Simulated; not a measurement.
# Mn3GaC (Pm-3m): Heisenberg exchange couplings, by script

A script is to give the Heisenberg exchange couplings; the system is Mn3GaC (Pm-3m).

All numbers are computed with the Python package of the program. Level of theory: DFT LDA, plane waves, PAW.

**1. The structure**

It takes space group Pm-3m (No. 221, cubic). Conventional cell: a = 3.896 Å, b = 3.896 Å, c = 3.896 Å, α = 90.00°, β = 90.00°, γ = 90.00°. Around Mn (site symmetry 4/mmm) lie 2 C at 1.95 Å. Around Ga (site symmetry m-3m) lie 12 Mn at 2.75 Å. Around C (site symmetry m-3m) lie 6 Mn at 1.95 Å.

No structure file is read: the coordinates are typed or built in the script.

**2. The code**

jij.py

```python
import warnings

import dft as az
import numpy as np

warnings.simplefilter("ignore", az.DeckWarning)

mn3gac = (
    az.Lattice.of((3.896, 0.0, 0.0), (0.0, 3.896, 0.0), (0.0, 0.0, 3.896))
    .atom("Mn", (0.0, 0.5, 0.5))
    .atom("Mn", (0.5, 0.0, 0.5))
    .atom("Mn", (0.5, 0.5, 0.0))
    .atom("Ga", (0.0, 0.0, 0.0))
    .atom("C", (0.5, 0.5, 0.5))
    .moments(Mn=5.2)
)

calc = (
    mn3gac.calculation()
    .spin(az.SpinTreatment.COLLINEAR)
    .basis(450)
    .kpoints(6, 6, 6)
    .occupations("fermi_dirac")
    .functional("LDA")
    .eigenstates(nscf_kmesh=(6, 6, 6))
    .exchange_couplings(magnetic=["Mn"])
)
couplings = calc.run().exchange_couplings().to_plain()
for atom in couplings["atoms"]:
    print(atom["site"]["symbol"], atom["role"], "moment", round(atom["moment_mub"], 3), "muB")
shells = {}
for pair in couplings["pairs"]:
    key = (pair["site"], pair["partner"], round(float(np.linalg.norm(pair["displacement_ang"])), 2))
    shells.setdefault(key, []).append(1000 * pair["coupling_ev"])
print("site partner distance (A)  count  mean J (meV)")
for (i, j, d), values in sorted(shells.items(), key=lambda item: item[0][2])[:10]:
    print(f"{i:4d} {j:7d} {d:12.2f} {len(values):6d} {np.mean(values):13.3f}")
print("mean-field order:", couplings["mean_field_order"])
```

**3. The input behind the calls**

The package turns the script's settings into the engine's input:

```yaml
crystal:
  lattice:
    - [3.896, 0.0, 0.0]
    - [0.0, 3.896, 0.0]
    - [0.0, 0.0, 3.896]
  atoms:
    - { symbol: Mn, position: [0.0, 0.5, 0.5] }
    - { symbol: Mn, position: [0.5, 0.0, 0.5] }
    - { symbol: Mn, position: [0.5, 0.5, 0.0] }
    - { symbol: Ga, position: [0.0, 0.0, 0.0] }
    - { symbol: C, position: [0.5, 0.5, 0.5] }
basis:
  ecutwfc: 450.0
kpoints:
  mp_grid:
    grid: [6, 6, 6]
hamiltonian:
  xc: lda
magnetization:
  spin_polarized: true
  per_species:
    Mn: 5.2
scf:
  occupations:
    method: fermi_dirac
output:
  eigenstates:
    nscf_kmesh:
      grid: [6, 6, 6]
    exchange_couplings:
      magnetic:
        - { species: Mn }
```

**4. The run**

Command:

```bash
$ python jij.py
```

Log:

```text
Mn magnetic moment 1.524 muB
Mn magnetic moment 1.524 muB
Mn magnetic moment 1.524 muB
Ga relaxed moment -0.007 muB
C relaxed moment -0.007 muB
site partner distance (A)  count  mean J (meV)
   0       1         2.75      4        -4.713
   0       2         2.75      4        -4.713
   1       0         2.75      4        -4.713
   1       2         2.75      4        -4.713
   2       0         2.75      4        -4.713
   2       1         2.75      4        -4.713
   0       0         3.90      6        -1.266
   1       1         3.90      6        -1.266
   2       2         3.90      6        -1.266
   0       1         4.77      8         0.710
mean-field order: {'temperature_k': 295.78546712142605, 'q_frac': [0.0, 0.0, -0.5]}
```

It took 63 s on 1 thread of Intel Xeon 6975P-C (Granite Rapids), shared host; peak memory 0.85 GiB.

**5. The run's own record**

The report of the run holds:

```csv
item,value
SCF cycles in all,12
k-points solved,20
plane waves,1309
bands,47
valence electrons,62
free energy (eV),-15474.01362
Fermi level (eV),14.982
```

**6. Summary of results**

| quantity | value |
| --- | --- |
| free energy | -15474.0136 eV (-3094.8027 eV/atom) |
| gap on the mesh | none |
| moment, net / absolute | 4.55 / 5.04 μB per cell |

In words: Filled and empty levels meet on the mesh: no gap at this level. Caveats:
- For a metal this k-point mesh is coarse: on a finer one energies can move by several to tens of meV an atom and pressures by half a GPa or more, differences at one mesh by less.
- Couplings oscillate with the k-mesh and hold for small turns from this magnetic state; mean-field temperatures overestimate ordering, and where the couplings favour a wavevector other than zero the state started from isn't the stable order.
